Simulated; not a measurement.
**C2H6OSi: single points with varied inputs**

How do the results and run time of C2H6OSi respond when the settings are drawn wide?

Method: the settings change from run to run; program: unnamed code, Gaussian basis.

### 1 The geometry

The structure was relaxed beforehand with PBE0-D4 in a triple-zeta def2 set.

SMILES `C[SiH2]C=O`, 10 atoms, charge 0, spin multiplicity 1.

Atoms are counted from 1 here; the program's logs count them from 0.

Bond lengths: C1–Si2 1.860 Å, C1–H5 1.092 Å, C1–H6 1.092 Å, C1–H7 1.092 Å, Si2–C3 1.926 Å, Si2–H8 1.490 Å, Si2–H9 1.490 Å, C3–O4 1.206 Å, C3–H10 1.118 Å. Angles: Si2–C1–H5 110.3°, Si2–C1–H6 110.3°, Si2–C1–H7 111.2°, H5–C1–H6 107.9°, H5–C1–H7 108.6°, H6–C1–H7 108.6°, C1–Si2–C3 109.6°, C1–Si2–H8 112.8°, C1–Si2–H9 112.8°, C3–Si2–H8 106.9°, C3–Si2–H9 106.9°, H8–Si2–H9 107.6°, Si2–C3–O4 122.1°, Si2–C3–H10 118.9°, O4–C3–H10 119.0°.

### 2 revPBE/6-31G*

Options: charge -1, multiplicity 2, atoms shaken by 0.15 Å, D3(BJ) dispersion, the search for lower states set to off.

File in.yaml:

```yaml
crystal:
  periodic: [false, false, false]
  atoms:
    - {symbol: C, position_ang: [-1.043419, -0.462488, -0.923706]}
    - {symbol: Si, position_ang: [-0.286088, -0.060070, 0.700688]}
    - {symbol: C, position_ang: [1.870626, 0.374033, 0.483702]}
    - {symbol: O, position_ang: [2.025609, 0.422289, -0.446926]}
    - {symbol: H, position_ang: [-0.409398, -1.379747, -1.105633]}
    - {symbol: H, position_ang: [-0.654938, 0.289576, -1.898341]}
    - {symbol: H, position_ang: [-2.028533, -0.881405, -0.971508]}
    - {symbol: H, position_ang: [-0.631967, -0.682285, 1.936215]}
    - {symbol: H, position_ang: [-0.791926, 1.755628, 0.889642]}
    - {symbol: H, position_ang: [2.348226, 1.038719, 1.471790]}
basis:
  gaussian: {orbitals: "6-31G*"}
total_charge: -1
magnetization: {spin_polarized: true, initial_magnetization: 1}
hamiltonian: {xc: {name: revPBE}, dispersion: d3bj}
scf: {lower_state_search: off}
output: {forces: true}
```

The run is started by

```
$ dft run in.yaml --threads 2 --pin off --events-out ev --progress --plain --max-ram 4352MiB
```

Output, shortened:

```text
Functional definition: revPBE
  name "revPBE"
  cite "Zhang & Yang, Phys. Rev. Lett. 80, 890 (1998) doi:10.1103/PhysRevLett.80.890"
  cite "Perdew, Burke & Ernzerhof, Phys. Rev. Lett. 77, 3865 (1996) doi:10.1103/PhysRevLett.77.3865"
[...]
939 factors; their error is unknown
[...]
mean field -12082.53174255 eV, -444.0248517046 hartree, gradient 5.2e-6 eV, S^2 0.752006; 0 other end points of the search recorded, 0 dependent functions left out
[...]
reference -12082.53178780 eV, -444.0248533673 hartree; 21, 20 occupied and 55, 56 virtual orbitals, 939 factors
Total energy: -12083.04444770 eV, -444.0436932712 hartree
Atom 0 at    -1.043419    -0.462488    -0.923706 Å, force     2.920227    -0.059596    -2.698963 eV/Å
Atom 1 at    -0.286088    -0.060070     0.700688 Å, force     1.074072     3.271303     1.486700 eV/Å
Atom 2 at     1.870626     0.374033     0.483702 Å, force   -12.668618    -4.238068    57.259913 eV/Å
Atom 3 at     2.025609     0.422289    -0.446926 Å, force    12.369138     4.095976   -58.251350 eV/Å
Atom 4 at    -0.409398    -1.379747    -1.105633 Å, force    -0.202269     0.109236    -0.344269 eV/Å
Atom 5 at    -0.654938     0.289576    -1.898341 Å, force    -1.308660    -1.168740     1.859025 eV/Å
Atom 6 at    -2.028533    -0.881405    -0.971508 Å, force    -1.238010     0.311760    -0.230769 eV/Å
Atom 7 at    -0.631967    -0.682285     1.936215 Å, force    -0.789489    -0.628876     1.584315 eV/Å
Atom 8 at    -0.791926     1.755628     0.889642 Å, force    -0.233380    -1.358046    -0.111159 eV/Å
Atom 9 at     2.348226     1.038719     1.471790 Å, force     0.076989    -0.334949    -0.553442 eV/Å
Dipole moment:     0.288228    -0.371562    -0.468501 e Å
Checks for a lower state left out: stability, starts, cluster_reference, orbital_swaps, neighbouring_geometries, increment
```

Run time: 1.4 s. Hardware: 2 threads of Arm Neoverse V2, shared host.

Largest force 59.691 eV/Å, ⟨S²⟩ 0.752.

### 3 BHLYP/cc-pVDZ

Options: charge +1, multiplicity 2, a point charge of 2.00 e beside it, D3(BJ) with three-body dispersion, the search for lower states set to full.

File in.yaml:

```yaml
crystal:
  periodic: [false, false, false]
  atoms:
    - {symbol: C, position_ang: [-0.937126, -0.566359, -0.936431]}
    - {symbol: Si, position_ang: [-0.300540, 0.187770, 0.639859]}
    - {symbol: C, position_ang: [1.592550, 0.503918, 0.485056]}
    - {symbol: O, position_ang: [2.209168, 0.226124, -0.513810]}
    - {symbol: H, position_ang: [-0.425095, -1.509246, -1.138875]}
    - {symbol: H, position_ang: [-0.751221, 0.103114, -1.778708]}
    - {symbol: H, position_ang: [-2.010096, -0.759358, -0.875975]}
    - {symbol: H, position_ang: [-0.495923, -0.696662, 1.823075]}
    - {symbol: H, position_ang: [-0.934715, 1.500164, 0.949398]}
    - {symbol: H, position_ang: [2.136200, 0.959334, 1.349310]}
basis:
  gaussian: {orbitals: cc-pVDZ, point_charges: [{charge: 2.00, position_ang: [5.805, -0.355, 0.107]}]}
total_charge: 1
magnetization: {spin_polarized: true, initial_magnetization: 1}
hamiltonian: {xc: {name: BHLYP}, dispersion: d3bjatm}
scf: {lower_state_search: full}
output: {forces: true}
```

The command is unchanged.

Output, shortened:

```text
Functional definition: BHLYP
  name "BHLYP"
  cite "Becke, J. Chem. Phys. 98, 1372 (1993) doi:10.1063/1.464304"
  cite "Becke, Phys. Rev. A 38, 3098 (1988) doi:10.1103/PhysRevA.38.3098"
  cite "Lee, Yang & Parr, Phys. Rev. B 37, 785 (1988) doi:10.1103/PhysRevB.37.785"
[...]
832 factors; integrals over basis functions are off by at most 1.0e-3 eV
[...]
mean field -12078.86604706 eV, -443.8901398801 hartree, gradient 3.3e-5 eV, S^2 0.760029; 7 other end points of the search recorded, 0 dependent functions left out
[...]
reference -12078.86620630 eV, -443.8901457320 hartree; 20, 19 occupied and 70, 71 virtual orbitals, 832 factors
Total energy: -12079.12933508 eV, -443.8998155362 hartree
Atom 0 at    -0.937126    -0.566359    -0.936431 Å, force     1.195200     0.078679    -0.331958 eV/Å
Atom 1 at    -0.300540     0.187770     0.639859 Å, force    -4.533807    -0.794785    -0.005393 eV/Å
Atom 2 at     1.592550     0.503918     0.485056 Å, force     2.852407    -0.189786    -2.386445 eV/Å
Atom 3 at     2.209168     0.226124    -0.513810 Å, force    -1.240212     0.607246     2.404787 eV/Å
Atom 4 at    -0.425095    -1.509246    -1.138875 Å, force    -0.120568    -0.158972    -0.040074 eV/Å
Atom 5 at    -0.751221     0.103114    -1.778708 Å, force    -0.140911     0.062782    -0.105296 eV/Å
Atom 6 at    -2.010096    -0.759358    -0.875975 Å, force    -0.175123     0.100028     0.348126 eV/Å
Atom 7 at    -0.495923    -0.696662     1.823075 Å, force     0.849648     0.058583     0.092724 eV/Å
Atom 8 at    -0.934715     1.500164     0.949398 Å, force     0.798024     0.300219     0.016529 eV/Å
Atom 9 at     2.136200     0.959334     1.349310 Å, force    -0.381476     0.134251     0.210022 eV/Å
Dipole moment:    -0.194908     0.245189     0.490338 e Å
```

Run time: 9 s. Hardware: 2 threads of Arm Neoverse V2, shared host.

Largest force 4.603 eV/Å, ⟨S²⟩ 0.760.

### 4 BHLYP/STO-3G

Options: unrestricted orbitals, D4 dispersion.

Edit in.yaml of step 3 so:

```diff
@@ -14,7 +14,5 @@
 basis:
-  gaussian: {orbitals: cc-pVDZ, point_charges: [{charge: 2.00, position_ang: [5.805, -0.355, 0.107]}]}
-total_charge: 1
-magnetization: {spin_polarized: true, initial_magnetization: 1}
-hamiltonian: {xc: {name: BHLYP}, dispersion: d3bjatm}
-scf: {lower_state_search: full}
+  gaussian: {orbitals: STO-3G}
+magnetization: {spin_polarized: true, initial_magnetization: 0}
+hamiltonian: {xc: {name: BHLYP}, dispersion: d4}
 output: {forces: true}
```

Same command.

Output, shortened:

```text
Functional definition: BHLYP
  name "BHLYP"
  cite "Becke, J. Chem. Phys. 98, 1372 (1993) doi:10.1063/1.464304"
  cite "Becke, Phys. Rev. A 38, 3098 (1988) doi:10.1103/PhysRevA.38.3098"
  cite "Lee, Yang & Parr, Phys. Rev. B 37, 785 (1988) doi:10.1103/PhysRevB.37.785"
[...]
389 factors; integrals over basis functions are off by at most 3.7e-5 eV
[...]
mean field -11948.32758101 eV, -439.0929397347 hartree, gradient 2.5e-5 eV, S^2 0.000000; 0 other end points of the search recorded, 0 dependent functions left out
[...]
reference -11948.32769964 eV, -439.0929440944 hartree; 20, 20 occupied and 10, 10 virtual orbitals, 389 factors
Total energy: -11948.53690792 eV, -439.1006323570 hartree
Atom 0 at    -0.937126    -0.566359    -0.936431 Å, force     0.014489     0.014865     0.029757 eV/Å
Atom 1 at    -0.300540     0.187770     0.639859 Å, force    -0.055278     0.722109     1.841968 eV/Å
Atom 2 at     1.592550     0.503918     0.485056 Å, force    -2.311996     0.504633     2.406424 eV/Å
Atom 3 at     2.209168     0.226124    -0.513810 Å, force     2.036934    -0.764102    -2.917415 eV/Å
Atom 4 at    -0.425095    -1.509246    -1.138875 Å, force    -0.142023     0.131170    -0.012637 eV/Å
Atom 5 at    -0.751221     0.103114    -1.778708 Å, force    -0.086129    -0.144022     0.096565 eV/Å
Atom 6 at    -2.010096    -0.759358    -0.875975 Å, force     0.171096    -0.000438    -0.088195 eV/Å
Atom 7 at    -0.495923    -0.696662     1.823075 Å, force     0.065694     0.743071    -1.178620 eV/Å
Atom 8 at    -0.934715     1.500164     0.949398 Å, force     0.465710    -1.257878    -0.382824 eV/Å
Atom 9 at     2.136200     0.959334     1.349310 Å, force    -0.158495     0.050592     0.204977 eV/Å
Dipole moment:    -0.252265     0.023395     0.183282 e Å
```

Run time: 1.1 s. Hardware: 2 threads of Arm Neoverse V2, shared host.

Largest force 3.639 eV/Å, dipole 1.50 D, ⟨S²⟩ 0.000.

### 5 CAM-B3LYP/aug-cc-pVTZ

Options: multiplicity 3, D4 dispersion.

Edit in.yaml of step 4 so:

```diff
@@ -14,5 +14,5 @@
 basis:
-  gaussian: {orbitals: STO-3G}
-magnetization: {spin_polarized: true, initial_magnetization: 0}
-hamiltonian: {xc: {name: BHLYP}, dispersion: d4}
+  gaussian: {orbitals: aug-cc-pVTZ}
+magnetization: {spin_polarized: true, initial_magnetization: 2}
+hamiltonian: {xc: {name: CAM-B3LYP}, dispersion: d4}
 output: {forces: true}
```

Same command.

Output, shortened:

```text
Functional definition: CAM-B3LYP
  name "CAM-B3LYP"
  cite "Yanai, Tew & Handy, Chem. Phys. Lett. 393, 51 (2004) doi:10.1016/j.cplett.2004.06.011"
  cite "Iikura, Tsuneda, Yanai & Hirao, J. Chem. Phys. 115, 3540 (2001) doi:10.1063/1.1383587"
  cite "Becke, Phys. Rev. A 38, 3098 (1988) doi:10.1103/PhysRevA.38.3098"
  cite "Lee, Yang & Parr, Phys. Rev. B 37, 785 (1988) doi:10.1103/PhysRevB.37.785"
  cite "Vosko, Wilk & Nusair, Can. J. Phys. 58, 1200 (1980) doi:10.1139/p80-159"
[...]
  # Exact exchange under (alpha + beta erf(omega r))/r, Becke's under what is left of 1/r.
[...]
1343 factors; their error is unknown
545 factors; integrals over basis functions are off by at most 2.6e-5 eV
[...]
mean field -12093.58877189 eV, -444.4311900380 hartree, gradient 5.3e-5 eV, S^2 2.008528; 0 other end points of the search recorded, 0 dependent functions left out
[...]
Atom 0 at    -0.937126    -0.566359    -0.936431 Å, force     0.106982    -0.034673    -0.141536 eV/Å
Atom 1 at    -0.300540     0.187770     0.639859 Å, force     0.541929     0.231084     0.311383 eV/Å
Atom 2 at     1.592550     0.503918     0.485056 Å, force    -2.220330     1.103016     3.845403 eV/Å
Atom 3 at     2.209168     0.226124    -0.513810 Å, force     2.161589    -1.029991    -3.639513 eV/Å
Atom 4 at    -0.425095    -1.509246    -1.138875 Å, force    -0.077047     0.073933     0.016037 eV/Å
Atom 5 at    -0.751221     0.103114    -1.778708 Å, force    -0.048236    -0.064853     0.071187 eV/Å
Atom 6 at    -2.010096    -0.759358    -0.875975 Å, force     0.097967     0.030927     0.028148 eV/Å
Atom 7 at    -0.495923    -0.696662     1.823075 Å, force    -0.067972     0.041915    -0.107654 eV/Å
Atom 8 at    -0.934715     1.500164     0.949398 Å, force    -0.032788    -0.122073    -0.041674 eV/Å
Atom 9 at     2.136200     0.959334     1.349310 Å, force    -0.462094    -0.229285    -0.341781 eV/Å
Dipole moment:    -0.282468    -0.010513     0.112796 e Å
```

It took 25 s on 2 threads of Arm Neoverse V2, shared host; peak memory 1.1 GiB.

Largest force 4.575 eV/Å, dipole 1.46 D, ⟨S²⟩ 2.009.

### 6 wB97/ANO-RCC-VTZP

Set apart from the defaults: multiplicity 3, high accuracy.

Edit in.yaml of step 5 so:

```diff
@@ -14,5 +14,5 @@
 basis:
-  gaussian: {orbitals: aug-cc-pVTZ}
+  gaussian: {orbitals: ANO-RCC-VTZP}
 magnetization: {spin_polarized: true, initial_magnetization: 2}
-hamiltonian: {xc: {name: CAM-B3LYP}, dispersion: d4}
-output: {forces: true}
+hamiltonian: {xc: {name: wB97}}
+accuracy: high
```

Same command.

Output, shortened:

```text
Functional definition: wB97
  name "wB97"
  cite "Chai & Head-Gordon, J. Chem. Phys. 128, 084106 (2008) doi:10.1063/1.2834918"
  cite "Becke, J. Chem. Phys. 107, 8554 (1997) doi:10.1063/1.475007"
[...]
  # The coefficients of nought are those of the uniform gas.
[...]
      + integral(e_c_pw_opposite_spin*poly(b97_u_opposite, 1, cos1, cos2, cos3, cos4))
3989 factors; integrals over basis functions are off by at most 3.8e-9 eV
924 factors; integrals over basis functions are off by at most 1.7e-9 eV
[...]
mean field -12113.43538070 eV, -445.1605394593 hartree, gradient 5.9e-8 eV, S^2 2.009277; 0 other end points of the search recorded, 0 dependent functions left out
reference -12113.43537889 eV, -445.1605393927 hartree; 21, 19 occupied and 187, 189 virtual orbitals, 3989 factors
Total energy: -12113.43537889 eV, -445.1605393927 hartree
Relativity: scalar
```

Wall time 2.9 min (2 threads of Arm Neoverse V2, shared host); peak memory 2.2 GiB.

⟨S²⟩ 2.009.

(Continued in part 2 of 2.)
